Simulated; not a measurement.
**SnO2: interstitial B**

Aim: put interstitial B into a supercell of SnO2 (Imma host), relax it, and see where its spin, its levels and any extra charge sit.

Computed with an electronic-structure code (DFT PBE, scalar-relativistic, plane waves, PAW, unless a step's input says otherwise).

**1. The structure to begin with**

Symmetry: Imma, No. 74, orthorhombic system. Conventional cell: a = 6.498 Å, b = 6.829 Å, c = 6.828 Å, α = 90.00°, β = 90.00°, γ = 90.00°. Sn (site symmetry mm2) has 6 O at 2.09 to 2.10 Å in its first shell of neighbours. Around Sn (site symmetry 2/m) lie 6 O at 2.09 Å. O (site symmetry m) is surrounded by 3 Sn at 2.09 to 2.10 Å. O (site symmetry m) is surrounded by 3 Sn at 2.09 Å.

Coordinates:

```cif
data_structure
_symmetry_space_group_name_H-M 'P 1'
_symmetry_Int_Tables_number 1
_cell_length_a 12.9956
_cell_length_b 6.8289
_cell_length_c 6.8280
_cell_angle_alpha 90.000
_cell_angle_beta 90.000
_cell_angle_gamma 90.000
_cell_volume 605.96
loop_
_atom_site_label
_atom_site_type_symbol
_atom_site_fract_x
_atom_site_fract_y
_atom_site_fract_z
_atom_site_occupancy
Sn1 Sn 0.00000 0.75000 0.24640 1
Sn2 Sn 0.25000 0.25000 0.74640 1
Sn3 Sn 0.50000 0.75000 0.24640 1
Sn4 Sn 0.75000 0.25000 0.74640 1
Sn5 Sn 0.00000 0.25000 0.75360 1
Sn6 Sn 0.25000 0.75000 0.25360 1
Sn7 Sn 0.50000 0.25000 0.75360 1
Sn8 Sn 0.75000 0.75000 0.25360 1
Sn9 Sn 0.12500 0.25000 0.25000 1
Sn10 Sn 0.62500 0.25000 0.25000 1
Sn11 Sn 0.37500 0.75000 0.75000 1
Sn12 Sn 0.87500 0.75000 0.75000 1
Sn13 Sn 0.37500 0.25000 0.25000 1
Sn14 Sn 0.87500 0.25000 0.25000 1
Sn15 Sn 0.12500 0.75000 0.75000 1
Sn16 Sn 0.62500 0.75000 0.75000 1
O1 O 0.12636 0.25000 0.94350 1
O2 O 0.37636 0.75000 0.44350 1
O3 O 0.62636 0.25000 0.94350 1
O4 O 0.87636 0.75000 0.44350 1
O5 O 0.25000 0.44350 0.25406 1
O6 O 0.75000 0.44350 0.25406 1
O7 O 0.00000 0.94351 0.75406 1
O8 O 0.50000 0.94351 0.75406 1
O9 O 0.12364 0.75000 0.44350 1
O10 O 0.37364 0.25000 0.94350 1
O11 O 0.62364 0.75000 0.44350 1
O12 O 0.87364 0.25000 0.94350 1
O13 O 0.25000 0.05649 0.25406 1
O14 O 0.75000 0.05649 0.25406 1
O15 O 0.00000 0.55649 0.75406 1
O16 O 0.50000 0.55649 0.75406 1
O17 O 0.00000 0.44350 0.24594 1
O18 O 0.50000 0.44350 0.24594 1
O19 O 0.25000 0.94351 0.74594 1
O20 O 0.75000 0.94351 0.74594 1
O21 O 0.00000 0.05649 0.24594 1
O22 O 0.50000 0.05649 0.24594 1
O23 O 0.25000 0.55649 0.74594 1
O24 O 0.75000 0.55649 0.74594 1
O25 O 0.12636 0.75000 0.05650 1
O26 O 0.37636 0.25000 0.55650 1
O27 O 0.62636 0.75000 0.05650 1
O28 O 0.87636 0.25000 0.55650 1
O29 O 0.12364 0.25000 0.55650 1
O30 O 0.37364 0.75000 0.05650 1
O31 O 0.62364 0.25000 0.55650 1
O32 O 0.87364 0.75000 0.05650 1
```

The runs take a perfect supercell of 48 atoms; the defect goes to fractional position (0.333, 0.000, 0.500).

**2. The perfect supercell**

input.yaml reads:

```yaml
crystal:
  lattice:
    - [12.995588, 0.0, 0.0]
    - [0.0, 6.82894, 0.0]
    - [0.0, 0.0, 6.828042]
  atoms:
    - { symbol: Sn, position: [0.0, 0.75, 0.246401] }
    - { symbol: Sn, position: [0.25, 0.25, 0.746401] }
    - { symbol: Sn, position: [0.5, 0.75, 0.246401] }
    - { symbol: Sn, position: [0.75, 0.25, 0.746401] }
    - { symbol: Sn, position: [0.0, 0.25, 0.753599] }
    - { symbol: Sn, position: [0.25, 0.75, 0.253599] }
    - { symbol: Sn, position: [0.5, 0.25, 0.753599] }
    - { symbol: Sn, position: [0.75, 0.75, 0.253599] }
    - { symbol: Sn, position: [0.125, 0.25, 0.25] }
    - { symbol: Sn, position: [0.625, 0.25, 0.25] }
    - { symbol: Sn, position: [0.375, 0.75, 0.75] }
    - { symbol: Sn, position: [0.875, 0.75, 0.75] }
    - { symbol: Sn, position: [0.375, 0.25, 0.25] }
    - { symbol: Sn, position: [0.875, 0.25, 0.25] }
    - { symbol: Sn, position: [0.125, 0.75, 0.75] }
    - { symbol: Sn, position: [0.625, 0.75, 0.75] }
    - { symbol: O, position: [0.126361, 0.25, 0.943504] }
    - { symbol: O, position: [0.376361, 0.75, 0.443504] }
    - { symbol: O, position: [0.626361, 0.25, 0.943504] }
    - { symbol: O, position: [0.876361, 0.75, 0.443504] }
    - { symbol: O, position: [0.25, 0.443505, 0.25406] }
    - { symbol: O, position: [0.75, 0.443505, 0.25406] }
    - { symbol: O, position: [0.0, 0.943505, 0.75406] }
    - { symbol: O, position: [0.5, 0.943505, 0.75406] }
    - { symbol: O, position: [0.123639, 0.75, 0.443504] }
    - { symbol: O, position: [0.373639, 0.25, 0.943504] }
    - { symbol: O, position: [0.623639, 0.75, 0.443504] }
    - { symbol: O, position: [0.873639, 0.25, 0.943504] }
    - { symbol: O, position: [0.25, 0.056495, 0.25406] }
    - { symbol: O, position: [0.75, 0.056495, 0.25406] }
    - { symbol: O, position: [0.0, 0.556495, 0.75406] }
    - { symbol: O, position: [0.5, 0.556495, 0.75406] }
    - { symbol: O, position: [0.0, 0.443505, 0.24594] }
    - { symbol: O, position: [0.5, 0.443505, 0.24594] }
    - { symbol: O, position: [0.25, 0.943505, 0.74594] }
    - { symbol: O, position: [0.75, 0.943505, 0.74594] }
    - { symbol: O, position: [0.0, 0.056495, 0.24594] }
    - { symbol: O, position: [0.5, 0.056495, 0.24594] }
    - { symbol: O, position: [0.25, 0.556495, 0.74594] }
    - { symbol: O, position: [0.75, 0.556495, 0.74594] }
    - { symbol: O, position: [0.126361, 0.75, 0.056496] }
    - { symbol: O, position: [0.376361, 0.25, 0.556496] }
    - { symbol: O, position: [0.626361, 0.75, 0.056496] }
    - { symbol: O, position: [0.876361, 0.25, 0.556496] }
    - { symbol: O, position: [0.123639, 0.25, 0.556496] }
    - { symbol: O, position: [0.373639, 0.75, 0.056496] }
    - { symbol: O, position: [0.623639, 0.25, 0.556496] }
    - { symbol: O, position: [0.873639, 0.75, 0.056496] }
basis:
  ecutwfc: 420
  fft_grid_basis: typed
kpoints:
  mp_grid: { grid: [1, 2, 2] }
hamiltonian:
  xc: pbe
  pseudopotentials: { kind: paw }
scf:
  occupations: { method: gaussian, width: 0.05 }
output:
  forces: true
  stress: false
  eigenvalues: true
  bader: false
  write_density: true
  volumetric_format: npy
```

Run with:

```
$ dft run input.yaml --threads 4 --pin off --max-ram 10240MiB --backend cpu --events-out ev --progress --plain --runs-dir out
```

The log of the run, cut to the lines that bear on the results:

```text
Warning: RAYON_NUM_THREADS=4 ignored (pool sized by the plan → 4); use --threads N
[...]
Pseudopotentials: kind: paw
Pseudopotential: Sn, paw, valence charge 14, recommended cutoff 420 eV (normal), Sn.paw
Pseudopotential: O, paw, valence charge 6, recommended cutoff 420 eV (normal), O.paw
Functional definition: PBE
[...]
Crystal: 48 atoms, lattice volume = 605.962 Å³
Basis set: ecut = 420 eV, 11855 PW (Γ), exchange–correlation on 180×96×96 points (8 copies of the dense FFT grid, shifted against one another)
Bands: 256, of which v1, the nominal top of the filled ones, is band 208 counted from 1 (207 counted from 0)
Symmetry: 32 space group operations
Space group: Imma (ITA 74), of the structure as read, at distance tolerance 8.5e-5 Å
[...]
SCF iter   7: F=-114543.599237 eV  HF=-114543.599237 eV  |F-HF|=7.86e-10  |Δ(HF+E_count)|=   2.36e-7  Δρ=2.99e-6  dr2=4.62e-8  ethr=2.40e-11  ⟨swp⟩=9.5  Hψ=4496  notcnv=0
[...]
SCF converged after 7 iterations
Free energy (F): -114543.599237 eV
[...]
E sigma→0 (E₀):  -114543.599237 eV
Fermi energy:    9.004955 eV
[...]
--- Forces (eV/Å), atoms counted from 1 ---
  atom   1  Sn    -0.00000000    -0.00000000     0.05941356
  atom   2  Sn    -0.00000000    -0.00000000     0.05941356
  atom   3  Sn    -0.00000000    -0.00000000     0.05941356
  atom   4  Sn    -0.00000000     0.00000000     0.05941356
  atom   5  Sn     0.00000000     0.00000000    -0.05941356
  atom   6  Sn     0.00000000     0.00000000    -0.05941356
  atom   7  Sn     0.00000000     0.00000000    -0.05941356
  atom   8  Sn     0.00000000     0.00000000    -0.05941356
[...]
--- Band table (eV) ---
[...]
```

Run time: 11 s. Hardware: 4 threads of Arm Neoverse V2, shared host; peak memory 2.8 GiB.

**3. Relaxing the defect cell**

Atoms within 3.2 Å of the site are nudged at random by about 0.03 Å, and the nearest get small starting moments, so that symmetry and spin can break.

input.yaml reads:

```yaml
crystal:
  lattice:
    - [12.995588, 0.0, 0.0]
    - [0.0, 6.82894, 0.0]
    - [0.0, 0.0, 6.828042]
  atoms:
    - { symbol: Sn, position: [0.0, 0.75, 0.246401] }
    - { symbol: Sn, position: [0.2490605365, 0.2468140404, 0.7462435769] }
    - { symbol: Sn, position: [0.5, 0.75, 0.246401] }
    - { symbol: Sn, position: [0.75, 0.25, 0.746401] }
    - { symbol: Sn, position: [0.0, 0.25, 0.753599] }
    - { symbol: Sn, position: [0.2522283933, 0.7435396992, 0.2468609747] }
    - { symbol: Sn, position: [0.5, 0.25, 0.753599] }
    - { symbol: Sn, position: [0.75, 0.75, 0.253599] }
    - { symbol: Sn, position: [0.125, 0.25, 0.25] }
    - { symbol: Sn, position: [0.625, 0.25, 0.25] }
    - { symbol: Sn, position: [0.3740129597, 0.7477514646, 0.751303561] }
    - { symbol: Sn, position: [0.875, 0.75, 0.75] }
    - { symbol: Sn, position: [0.3750341488, 0.2500098845, 0.2468136531] }
    - { symbol: Sn, position: [0.875, 0.25, 0.25] }
    - { symbol: Sn, position: [0.125, 0.75, 0.75] }
    - { symbol: Sn, position: [0.625, 0.75, 0.75] }
    - { symbol: O, position: [0.126361, 0.25, 0.943504] }
    - { symbol: O, position: [0.3770587667, 0.7517654278, 0.4367455868], spin: 0.5 }
    - { symbol: O, position: [0.626361, 0.25, 0.943504] }
    - { symbol: O, position: [0.876361, 0.75, 0.443504] }
    - { symbol: O, position: [0.25, 0.443505, 0.25406] }
    - { symbol: O, position: [0.75, 0.443505, 0.25406] }
    - { symbol: O, position: [0.0, 0.943505, 0.75406] }
    - { symbol: O, position: [0.4973584224, 0.9426209305, 0.7567834518] }
    - { symbol: O, position: [0.123639, 0.75, 0.443504] }
    - { symbol: O, position: [0.373639, 0.25, 0.943504] }
    - { symbol: O, position: [0.623639, 0.75, 0.443504] }
    - { symbol: O, position: [0.873639, 0.25, 0.943504] }
    - { symbol: O, position: [0.2497975421, 0.0567793967, 0.2549717328], spin: 0.5 }
    - { symbol: O, position: [0.75, 0.056495, 0.25406] }
    - { symbol: O, position: [0.0, 0.556495, 0.75406] }
    - { symbol: O, position: [0.5, 0.556495, 0.75406] }
    - { symbol: O, position: [0.0, 0.443505, 0.24594] }
    - { symbol: O, position: [0.5, 0.443505, 0.24594] }
    - { symbol: O, position: [0.2521489649, 0.9442008505, 0.7494700351], spin: 0.5 }
    - { symbol: O, position: [0.75, 0.943505, 0.74594] }
    - { symbol: O, position: [0.0, 0.056495, 0.24594] }
    - { symbol: O, position: [0.5005039916, 0.0600211592, 0.2445978556] }
    - { symbol: O, position: [0.25, 0.556495, 0.74594] }
    - { symbol: O, position: [0.75, 0.556495, 0.74594] }
    - { symbol: O, position: [0.126361, 0.75, 0.056496] }
    - { symbol: O, position: [0.379682669, 0.2497484518, 0.556539298], spin: 0.5 }
    - { symbol: O, position: [0.626361, 0.75, 0.056496] }
    - { symbol: O, position: [0.876361, 0.25, 0.556496] }
    - { symbol: O, position: [0.123639, 0.25, 0.556496] }
    - { symbol: O, position: [0.373639, 0.75, 0.056496] }
    - { symbol: O, position: [0.623639, 0.25, 0.556496] }
    - { symbol: O, position: [0.873639, 0.75, 0.056496] }
    - { symbol: B, position: [0.3296353767, 0.0034118897, 0.5068491228], spin: 0.5 }
magnetization:
  spin_polarized: true
basis:
  ecutwfc: 420
  fft_grid_basis: typed
kpoints:
  mp_grid: { grid: [1, 2, 2] }
hamiltonian:
  xc: pbe
  pseudopotentials: { kind: paw }
scf:
  occupations: { method: gaussian, width: 0.05 }
output:
  forces: true
  stress: false
  eigenvalues: false
  bader: false
  write_density: false
  volumetric_format: npy
  populations: true
relax:
  adjacent_minimum: "off"
  max_steps: 30
  f_tol: 0.05
```

Run with:

```
$ dft run input.yaml --threads 4 --pin off --max-ram 10240MiB --backend cpu --events-out ev --progress --plain --runs-dir out
```

The log of the run:

```text
settings of this run that can trade accuracy for cost: output.eigenvalues: false. Do not mix this run's numbers with those of runs without the same settings; the input reference describes each key
Warning: RAYON_NUM_THREADS=4 ignored (pool sized by the plan → 4); use --threads N
Engine: dft, aarch64-unknown-linux-gnu
[... 3 set-up lines as earlier in the session ...]
Pseudopotential: B, paw, valence charge 3, recommended cutoff 420 eV (normal), B.paw
[... 1 set-up line as earlier in the session ...]
  parameter kappa = 0.804
  parameter beta = 0.06672455060314922
  exchange = pbe_x(kappa = kappa, mu = beta*pi^2/3)
  correlation = pbe_c(beta = beta)
Crystal: 49 atoms, lattice volume = 605.962 Å³
Basis set: ecut = 420 eV, 11855 PW (Γ), exchange–correlation on 180×96×96 points (8 copies of the dense FFT grid, shifted against one another)
Bands: 260, of which v1, the nominal top of the filled ones, is band 210 counted from 1 (209 counted from 0)
Symmetry: 1 space group operations
Space group: P1 (ITA 1), of the structure as read, at distance tolerance 8.5e-5 Å
Magnetic group: BNS 1.1 (UNI 1), of the structure as read, at distance tolerance 8.5e-5 Å
k-points: 4
Non-local potential: Sn, projectors of the file, l = 0: 2, l = 1: 2, l = 2: 2, l = 3: 2
Non-local potential: O, projectors of the file, l = 0: 2, l = 1: 2, l = 2: 1
Non-local potential: B, projectors of the file, l = 0: 2, l = 1: 2, l = 2: 1
PAW form: soft (Blöchl's): semilocal exchange-correlation on the pseudo side does not see the compensation charge
PAW one-centre angular grid: Sn, 590 points (default); XC on 64 Gauss nodes
PAW one-centre angular grid: O, 110 points (default); XC on 64 Gauss nodes
PAW one-centre angular grid: B, 110 points (default); XC on 64 Gauss nodes
Initial density: superposition of atomic densities (chi_scale 0.1, normalization cell, long waves kept (reshape's long-wave potential 0.29 eV rms))
Starting moments: Σ|m| = 2.5 μB on 5 of 49 sites
Initial wavefunctions: pseudopotential atomic-orbital guess
Functional: x = pbe(κ = 0.804, μ = 0.2195149727645171), c = pbe(β = 0.06672455060314922)
SCF iter   1: F=—  HF=-114699.608532 eV  |F-HF|=—  |Δ(HF+E_count)|=         —  Δρ=4.24e-2 (↑4.06e-2 ↓4.24e-2)  dr2=2.92e1  dr2_m=4.81e-1  M=0.500 μB ∫|m|=0.907 μB  β_m=0.30  ethr=3.10e-3  ⟨swp⟩=5.0  Hψ=7488  notcnv=0  defer=129
preconditioner: auto → Kerker (q_TF=auto, 2.566 Å⁻¹)  [metal: Δε(μ)=0.032 eV  Ē_g=19.555 eV  σ=0.050 eV  W_gap=0.35  n_scr=166 (ndim 8)  ℏωp=30.9 eV  f_vac=0.000  D(μ)=5.40/eV (n_scr^D=16)]
spin=Collinear: Kerker preconditioning applied to the charge; magnetization (m = ρ↑ − ρ↓) channel mixes plain (no charge-response kernel on spin).
SCF iter   2: F=—  HF=-114695.338440 eV  |F-HF|=—  |Δ(HF+E_count)|=    4.27e0  Δρ=2.94e-2 (↑2.80e-2 ↓2.94e-2)  dr2=1.27e1  dr2_m=2.98e-1  M=0.497 μB ∫|m|=0.764 μB  β_m=0.30  ethr=3.10e-3  ⟨swp⟩=2.0  Hψ=2444  notcnv=0  defer=350
preconditioner: auto → Resta (q_TF=auto, 2.566 Å⁻¹)  ε∞=3.5  [insulator: Δε(μ)=0.065 eV  Ē_g=19.428 eV  σ=0.050 eV  W_gap=0.63  n_scr=166 (ndim 8)  ℏωp=30.9 eV  f_vac=0.000  D(μ)=5.11/eV (n_scr^D=16)  ε∞_Penn≈3.5]
spin=Collinear: Resta preconditioning applied to the charge; magnetization (m = ρ↑ − ρ↓) channel mixes plain (no charge-response kernel on spin).
SCF iter   3: F=—  HF=-114692.441821 eV  |F-HF|=—  |Δ(HF+E_count)|=    2.90e0  Δρ=1.29e-2 (↑1.29e-2 ↓1.18e-2)  dr2=1.66e0  dr2_m=1.56e-1  M=0.496 μB ∫|m|=0.729 μB  β_m=0.30  ethr=3.04e-3  ⟨swp⟩=2.0  Hψ=2557  notcnv=0  defer=350
SCF iter   4: F=—  HF=-114692.250007 eV  |F-HF|=—  |Δ(HF+E_count)|=   1.92e-1  Δρ=6.54e-3 (↑5.87e-3 ↓6.54e-3)  dr2=2.93e-1  dr2_m=1.06e-1  M=0.460 μB ∫|m|=0.634 μB  β_m=0.30  ethr=3.96e-4  ⟨swp⟩=2.2  Hψ=2700  notcnv=0  defer=350
[... 121 lines left out ...]
    - { symbol: O, position: [0.875187548973508, 0.7496814694713818, 0.4413741578225828] }
    - { symbol: O, position: [0.25166397344906566, 0.43225392781186156, 0.2528907639241111] }
    - { symbol: O, position: [0.7523775115864257, 0.44864811376387076, 0.2540540703362302] }
    - { symbol: O, position: [-0.001642393101163602, 0.9451024888695447, 0.7414260477322461] }
    - { symbol: O, position: [0.5038549929503576, 0.9320610550060955, 0.764848563902615] }
    - { symbol: O, position: [0.12196463246599122, 0.7354541787205855, 0.43212779686996483] }
    - { symbol: O, position: [0.3741684210340589, 0.24712114508592972, 0.9323231238558578] }
    - { symbol: O, position: [0.6274455431044302, 0.7587378742616689, 0.4450931474077662] }
    - { symbol: O, position: [0.8734470121469337, 0.2460619230898646, 0.9486344166173867] }
    - { symbol: O, position: [0.2562830670208799, 0.03818682150635723, 0.3122628091622598] }
    - { symbol: O, position: [0.7506722438625031, 0.05844702544130021, 0.24959317352468174] }
    - { symbol: O, position: [-0.0018962047210348675, 0.5546010002972429, 0.7560552441804466] }
    - { symbol: O, position: [0.5011844290120623, 0.5407783543290573, 0.7335928206225862] }
    - { symbol: O, position: [-0.0019344615739026456, 0.44529492108955443, 0.24387294982017632] }
    - { symbol: O, position: [0.5011852219117946, 0.45908261819746615, 0.2663636352924847] }
    - { symbol: O, position: [0.2563328693455929, 0.9617300698049918, 0.6876858300537718] }
    - { symbol: O, position: [0.7506948318369216, 0.9414000833740273, 0.7502862717289153] }
    - { symbol: O, position: [-0.0016618052200314875, 0.05475078257037779, 0.2584625841321641] }
    - { symbol: O, position: [0.5038615274258063, 0.06780195550210535, 0.23497868570183486] }
    - { symbol: O, position: [0.2516841948907974, 0.5676023693914013, 0.746746531203778] }
    - { symbol: O, position: [0.7523928781680082, 0.5512108384676309, 0.745807503297454] }
    - { symbol: O, position: [0.12474637684355341, 0.7662522596379341, 0.040845993016002204] }
    - { symbol: O, position: [0.36976305919199615, 0.18762735053041268, 0.5381597703808159] }
    - { symbol: O, position: [0.6278111418753967, 0.7437668827926888, 0.054611522990855976] }
    - { symbol: O, position: [0.8751861555604739, 0.25015102687928026, 0.5584833601534497] }
    - { symbol: O, position: [0.12198647452202972, 0.26442128553234956, 0.5677883532486951] }
    - { symbol: O, position: [0.37417609153629117, 0.752491626661695, 0.06761346036399596] }
    - { symbol: O, position: [0.6274443240716038, 0.24119859128049648, 0.5547924194812481] }
    - { symbol: O, position: [0.8734362328797042, 0.7538071194434649, 0.05122000389497535] }
    - { symbol: B, position: [0.3130133552256937, -1.0107655251197666e-5, 0.49994210281975004] }
--- Löwdin populations: 49 sites ---
  site symbol       q [e]    m [muB]
     0     Sn     12.3294     0.0000
     1     Sn     12.3883    -0.0000
     2     Sn     12.3879    -0.0000
     3     Sn     12.3028     0.0000
     4     Sn     12.3294     0.0000
     5     Sn     12.3880    -0.0000
     6     Sn     12.3879    -0.0000
     7     Sn     12.3028     0.0000
     8     Sn     12.3883    -0.0000
     9     Sn     12.3294     0.0000
    10     Sn     12.3879    -0.0000
    11     Sn     12.3029     0.0000
    12     Sn     12.3878    -0.0000
    13     Sn     12.3029     0.0000
    14     Sn     12.3884     0.0000
    15     Sn     12.3295     0.0000
    16      O      6.7937     0.0000
    17      O      6.6203     0.0000
    18      O      6.8009    -0.0000
    19      O      6.8034     0.0000
    20      O      6.7944    -0.0000
    21      O      6.8000    -0.0000
    22      O      6.7951     0.0000
    23      O      6.7945     0.0000
    24      O      6.7945    -0.0000
    25      O      6.7944     0.0000
    26      O      6.7951    -0.0000
    27      O      6.8000     0.0000
    28      O      6.6202    -0.0000
    29      O      6.8034    -0.0000
    30      O      6.8009     0.0000
    31      O      6.7938     0.0000
    32      O      6.8009     0.0000
    33      O      6.7938     0.0000
    34      O      6.6202    -0.0000
    35      O      6.8034    -0.0000
    36      O      6.7951     0.0000
    37      O      6.7946     0.0000
    38      O      6.7944    -0.0000
    39      O      6.8000    -0.0000
    40      O      6.7937     0.0000
    41      O      6.6202     0.0000
    42      O      6.8009    -0.0000
    43      O      6.8034     0.0000
    44      O      6.7945    -0.0000
    45      O      6.7944     0.0000
    46      O      6.7951    -0.0000
    47      O      6.8000     0.0000
    48      B      2.5082    -0.0000
  spilling = 0.004890 (of n_electrons = 419.000000)
settings of this run that can trade accuracy for cost: output.eigenvalues: false. Do not mix this run's numbers with those of runs without the same settings; the input reference describes each key
```

Run time: 3.6 min. Hardware: 4 threads of Arm Neoverse V2, shared host; peak memory 3.2 GiB.

```tsv
step	energy from step 1 (eV)	largest force component (eV/Å)
1	0.000	2.340
2	-1.100	1.755
3	-2.716	3.692
4	-4.181	3.104
5	-5.743	0.945
6	-5.936	0.534
7	-6.070	0.107
8	-6.075	0.048
```

(Continued in part 2 of 4.)
